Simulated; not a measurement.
# SiGeNH (triplet): one geometry, many settings at a displaced geometry (v2)

What do other methods and options give for SiGeNH (triplet) at this geometry, and how long do they take?

Computed with an electronic-structure code, Gaussian basis. Level: the settings change from run to run.

34 further runs of the same task are left out: 1 for a known fault of the program, 14 that didn't finish, 19 set aside as unsound or not needed. Runs told in other sessions of the task aren't counted.

### Step 1. The geometry

The geometry is a PBE0/def2-TZVP stationary point (not a proven minimum) with its atoms shifted at random (size 0.100 Å). No spin-orbit coupling is included. The filled d shell of Ge may be among the frozen orbitals whatever the setting's name suggests.

4 atoms, charge 0, spin multiplicity 3.

Atoms are counted from 1 here; the program's logs count them from 0.

Bond lengths: Ge1–N3 1.711 Å, Si2–N3 1.638 Å, Si2–H4 1.577 Å. Angles: N3–Si2–H4 115.3°, Ge1–N3–Si2 171.3°.

### Step 2. MP2 on ROHF/cc-pVDZ

File in.yaml:

```yaml
crystal:
  periodic: [false, false, false]
  atoms:
    - {symbol: Ge, position_ang: [0.064562, 0.284869, 2.303011]}
    - {symbol: Si, position_ang: [-0.100316, 0.409519, -1.029586]}
    - {symbol: N, position_ang: [-0.023645, 0.221103, 0.595701]}
    - {symbol: H, position_ang: [0.059399, -0.915491, -1.869126]}
basis:
  gaussian: {orbitals: cc-pVDZ, point_charges: [{charge: -1.00, position_ang: [3.497, 0.297, -0.211]}]}
magnetization: {spin_polarized: false, initial_magnetization: 2}
correlation: {method: mp2, electrons: valence}
```

Started as:

```
$ dft run in.yaml --threads 1 --pin off --events-out ev --progress --plain --max-ram 2393MiB
```

The program printed:

```text
Functional definition: HF
  name "HF"
  cite "Fock, Z. Phys. 61, 126 (1930) doi:10.1007/BF01340294"
  parent pbe
  exchange = exact_x
  correlation = 0
693 factors; integrals over basis functions are off by at most 1.0e-3 eV
mean field evaluation 1: about -65826.9234 eV, gradient 3.5e1 eV
mean field evaluation 2: about -65826.9287 eV, gradient 3.5e1 eV
mean field evaluation 4: about -65830.0476 eV, gradient 4.5e0 eV
mean field evaluation 8: about -65830.2051 eV, gradient 2.9e-1 eV
mean field evaluation 16: about -65830.2752 eV, gradient 2.0e-1 eV
mean field evaluation 32: about -65830.2686 eV, gradient 7.3e-1 eV
mean field evaluation 64: about -65829.7002 eV, gradient 1.5e0 eV
mean field evaluation 96: about -65829.5732 eV, gradient 1.7e0 eV
mean field evaluation 128: about -65830.1534 eV, gradient 4.8e-1 eV
mean field evaluation 160: about -65830.2266 eV, gradient 2.7e-1 eV
mean field evaluation 192: about -65830.2052 eV, gradient 1.2e0 eV
mean field -65830.27930100 eV, -2419.2181429456 hartree, gradient 4.8e-6 eV, S^2 2.000000; 9 other end points of the search recorded, 0 dependent functions left out
mean field evaluation 224: about -65830.7686 eV, gradient 2.0e-1 eV
mean field evaluation 256: about -65830.0785 eV, gradient 9.8e-2 eV
15 core orbitals not correlated: weight in the atoms' cores, before any rotation towards them, 1.000 or more for the frozen orbitals, at most 0.000 for the correlated occupied ones
reference -65830.27930100 eV, -2419.2181429456 hartree; 13, 11 occupied and 36, 38 virtual orbitals, 693 factors
second order -9.17003190 eV of doubles, -0.07187143 eV of singles
Total energy: -65839.52120432 eV, -2419.5577766285 hartree
```

It took 20 s on 1 thread of Arm Neoverse V1, shared host.

### Step 3. HF (UHF)/6-31G*

File in.yaml:

```yaml
crystal:
  periodic: [false, false, false]
  atoms:
    - {symbol: Ge, position_ang: [0.064562, 0.284869, 2.303011]}
    - {symbol: Si, position_ang: [-0.100316, 0.409519, -1.029586]}
    - {symbol: N, position_ang: [-0.023645, 0.221103, 0.595701]}
    - {symbol: H, position_ang: [0.059399, -0.915491, -1.869126]}
basis:
  gaussian: {orbitals: "6-31G*"}
magnetization: {spin_polarized: true, initial_magnetization: 2}
hamiltonian: {xc: hf}
scf: {lower_state_search: off}
output: {orbitals: {seedname: orbitals}}
```

Launched as before.

The program printed:

```text
Functional definition: HF
  name "HF"
  cite "Fock, Z. Phys. 61, 126 (1930) doi:10.1007/BF01340294"
  parent pbe
  exchange = exact_x
  correlation = 0
these checks for a lower state are left out or cut short: stability, starts, cluster_reference, orbital_swaps, neighbouring_geometries, increment
644 factors; integrals over basis functions are off by at most 1.1e-3 eV
mean field evaluation 1: about -65818.8862 eV, gradient 2.8e1 eV
mean field evaluation 2: about -65818.9175 eV, gradient 2.8e1 eV
mean field evaluation 4: about -65822.8364 eV, gradient 3.3e0 eV
mean field evaluation 8: about -65823.2707 eV, gradient 4.0e-1 eV
mean field evaluation 16: about -65823.2836 eV, gradient 2.1e-5 eV
mean field -65823.28359329 eV, -2418.9610554292 hartree, gradient 2.0e-6 eV, S^2 2.282945; 0 other end points of the search recorded, 0 dependent functions left out
reference -65823.28359329 eV, -2418.9610554292 hartree; 28, 26 occupied and 43, 45 virtual orbitals, 644 factors
Total energy: -65823.28359329 eV, -2418.9610554292 hartree
Checks for a lower state left out: stability, starts, cluster_reference, orbital_swaps, neighbouring_geometries, increment
```

Run time: 1.2 s. Hardware: 1 thread of Arm Neoverse V1, shared host.

From the report: ⟨S²⟩ of the determinant 2.283 (pure triplet: 2.00).

### Step 4. BCCD(T)/cc-pVDZ

File in.yaml:

```yaml
crystal:
  periodic: [false, false, false]
  atoms:
    - {symbol: Ge, position_ang: [0.064562, 0.284869, 2.303011]}
    - {symbol: Si, position_ang: [-0.100316, 0.409519, -1.029586]}
    - {symbol: N, position_ang: [-0.023645, 0.221103, 0.595701]}
    - {symbol: H, position_ang: [0.059399, -0.915491, -1.869126]}
basis:
  gaussian: {orbitals: cc-pVDZ}
magnetization: {spin_polarized: false, initial_magnetization: 2}
hamiltonian: {xc: {name: r2SCAN}}
correlation: {method: bccd_t, electrons: outside_noble_gas}
```

The command is unchanged.

The program printed (excerpt; [...] marks lines left out):

```text
Functional definition: r2SCAN
  name "r2SCAN"
  cite "Furness, Kaplan, Ning, Perdew & Sun, J. Phys. Chem. Lett. 11, 8208 (2020) doi:10.1021/acs.jpclett.0c02405"
  cite "Furness, Kaplan, Ning, Perdew & Sun, J. Phys. Chem. Lett. 11, 9248 (2020) doi:10.1021/acs.jpclett.0c03077"
  parent r2scan
[...]
693 factors; integrals over basis functions are off by at most 1.0e-3 eV
[...]
mean field -65897.05733644 eV, -2421.6721904843 hartree, gradient 5.7e-7 eV, S^2 2.000000; 1 other end points of the search recorded, 0 dependent functions left out
[...]
20 core orbitals not correlated: weight in the atoms' cores, before any rotation towards them, 0.996 or more for the frozen orbitals, at most 0.003 for the correlated occupied ones
reference -65829.42729229 eV, -2419.1868322034 hartree; 8, 6 occupied and 36, 38 virtual orbitals, 693 factors
second order -9.38428358 eV of doubles, -0.49198935 eV of singles
cycle   1  -9.22077055 eV  change    6.5e-1 eV  update   1.5e-1
[...]
cycle  15  -9.83089815 eV  change   -1.0e-5 eV  update   1.4e-5
perturbative correction -0.49367721 eV, -0.0181423028 hartree
Total energy: -65839.75186765 eV, -2419.5662533495 hartree
```

Wall time 17 s (1 thread of Arm Neoverse V1, shared host).

From the report: correlation -10.3246 eV; largest double amplitude 0.08.

### Step 5. CISD/6-31G*

in.yaml, as its differences from that of step 4:

```diff
@@ -8,5 +8,4 @@
 basis:
-  gaussian: {orbitals: cc-pVDZ}
+  gaussian: {orbitals: "6-31G*"}
 magnetization: {spin_polarized: false, initial_magnetization: 2}
-hamiltonian: {xc: {name: r2SCAN}}
-correlation: {method: bccd_t, electrons: outside_noble_gas}
+correlation: {active_space: {ras: {orbitals: [6, 2, 43], electrons: 14, max_holes: 2, max_particles: 2}, fixed_orbitals: true}}
```

Same command.

The program printed:

```text
Functional definition: HF
  name "HF"
  cite "Fock, Z. Phys. 61, 126 (1930) doi:10.1007/BF01340294"
  parent pbe
  exchange = exact_x
  correlation = 0
644 factors; integrals over basis functions are off by at most 1.1e-3 eV
mean field evaluation 1: about -65818.8937 eV, gradient 3.8e1 eV
mean field evaluation 2: about -65818.9239 eV, gradient 3.9e1 eV
mean field evaluation 4: about -65822.6220 eV, gradient 4.5e0 eV
mean field evaluation 8: about -65822.8230 eV, gradient 8.1e-1 eV
mean field evaluation 16: about -65822.8902 eV, gradient 1.9e-6 eV
mean field evaluation 32: about -65822.8567 eV, gradient 1.0e0 eV
mean field evaluation 64: about -65821.2280 eV, gradient 5.6e0 eV
mean field evaluation 96: about -65822.7919 eV, gradient 9.4e-1 eV
mean field -65822.89022840 eV, -2418.9465995361 hartree, gradient 2.4e-6 eV, S^2 2.000000; 5 other end points of the search recorded, 0 dependent functions left out
reference -65822.89022840 eV, -2418.9465995361 hartree; 28, 26 occupied and 43, 45 virtual orbitals, 644 factors
state -65830.82071114 eV, -2419.2380394015 hartree
Total energy: -65830.82071114 eV, -2419.2380394015 hartree
```

Run time: 16 s. Hardware: 1 thread of Arm Neoverse V1, shared host.

From the report: 574,587 determinants.

### Step 6. CASSCF(16,10)/STO-3G

in.yaml, as its differences from that of step 5:

```diff
@@ -8,4 +8,5 @@
 basis:
-  gaussian: {orbitals: "6-31G*"}
+  gaussian: {orbitals: STO-3G}
 magnetization: {spin_polarized: false, initial_magnetization: 2}
-correlation: {active_space: {ras: {orbitals: [6, 2, 43], electrons: 14, max_holes: 2, max_particles: 2}, fixed_orbitals: true}}
+correlation: {active_space: {window: {electrons: 16, orbitals: 10}}}
+scf: {lower_state_search: full}
```

Same command.

The program printed (excerpt; [...] marks lines left out):

```text
Functional definition: HF
  name "HF"
  cite "Fock, Z. Phys. 61, 126 (1930) doi:10.1007/BF01340294"
  parent pbe
[...]
353 factors; integrals over basis functions are off by at most 2.4e-5 eV
[...]
mean field -65077.08393027 eV, -2391.5387236058 hartree, gradient 2.5e-6 eV, S^2 2.000000; 12 other end points of the search recorded, 0 dependent functions left out
reference -65077.08393027 eV, -2391.5387236058 hartree; 28, 26 occupied and 5, 7 virtual orbitals, 353 factors
state -65078.86057970 eV, -2391.6040142681 hartree
Total energy: -65078.86057970 eV, -2391.6040142681 hartree
```

Wall time 10 s (1 thread of Arm Neoverse V1, shared host).

From the report: 2,025 determinants; active occupations 2.00, 2.00, 2.00, 2.00, 2.00, 1.96, 1.85, 1.04, 0.98, 0.17.

### Step 7. The runs in one table

Where basis and cores are those of an earlier RCCSDT(Q)/cc-pVDZ run (-65840.0856 eV), and the records show the same count of frozen orbitals and kind of state, the miss against it is given; a blank cell means that this couldn't be shown.

```
                                      level         correlated  functions  energy (eV)  from RCCSDT(Q) (meV)   time
MP2 on ROHF/cc-pVDZ (beside a point charge)            valence         64  -65839.5212                         20 s
                            HF (UHF)/6-31G*                            71  -65823.2836                        1.2 s
       BCCD(T)/cc-pVDZ (on r2SCAN orbitals)  outside noble gas         64  -65839.7519                 333.8   17 s
                                CISD/6-31G*  outside noble gas         71  -65830.8207                         16 s
                       CASSCF(16,10)/STO-3G                            33  -65078.8606                         10 s
```

### Step 8. Results

```
quantity                                              value
    runs                                                  5
quickest                             HF (UHF)/6-31G*, 1.2 s
 slowest  MP2 on ROHF/cc-pVDZ (beside a point charge), 20 s
```

In words: Total energies in different bases, with other cores or another treatment of relativity can't be set against each other. «valence» and «outside noble gas» are the program's key words; the logs give how many orbitals each freezes, and for Ga to Kr the 3d shell needn't follow the word's plain sense. MP2 on ROHF/cc-pVDZ (beside a point charge) took 17 times as long as HF (UHF)/6-31G*; the jobs differ in more than the method. Cores frozen from Kohn-Sham orbitals shift the total energy.
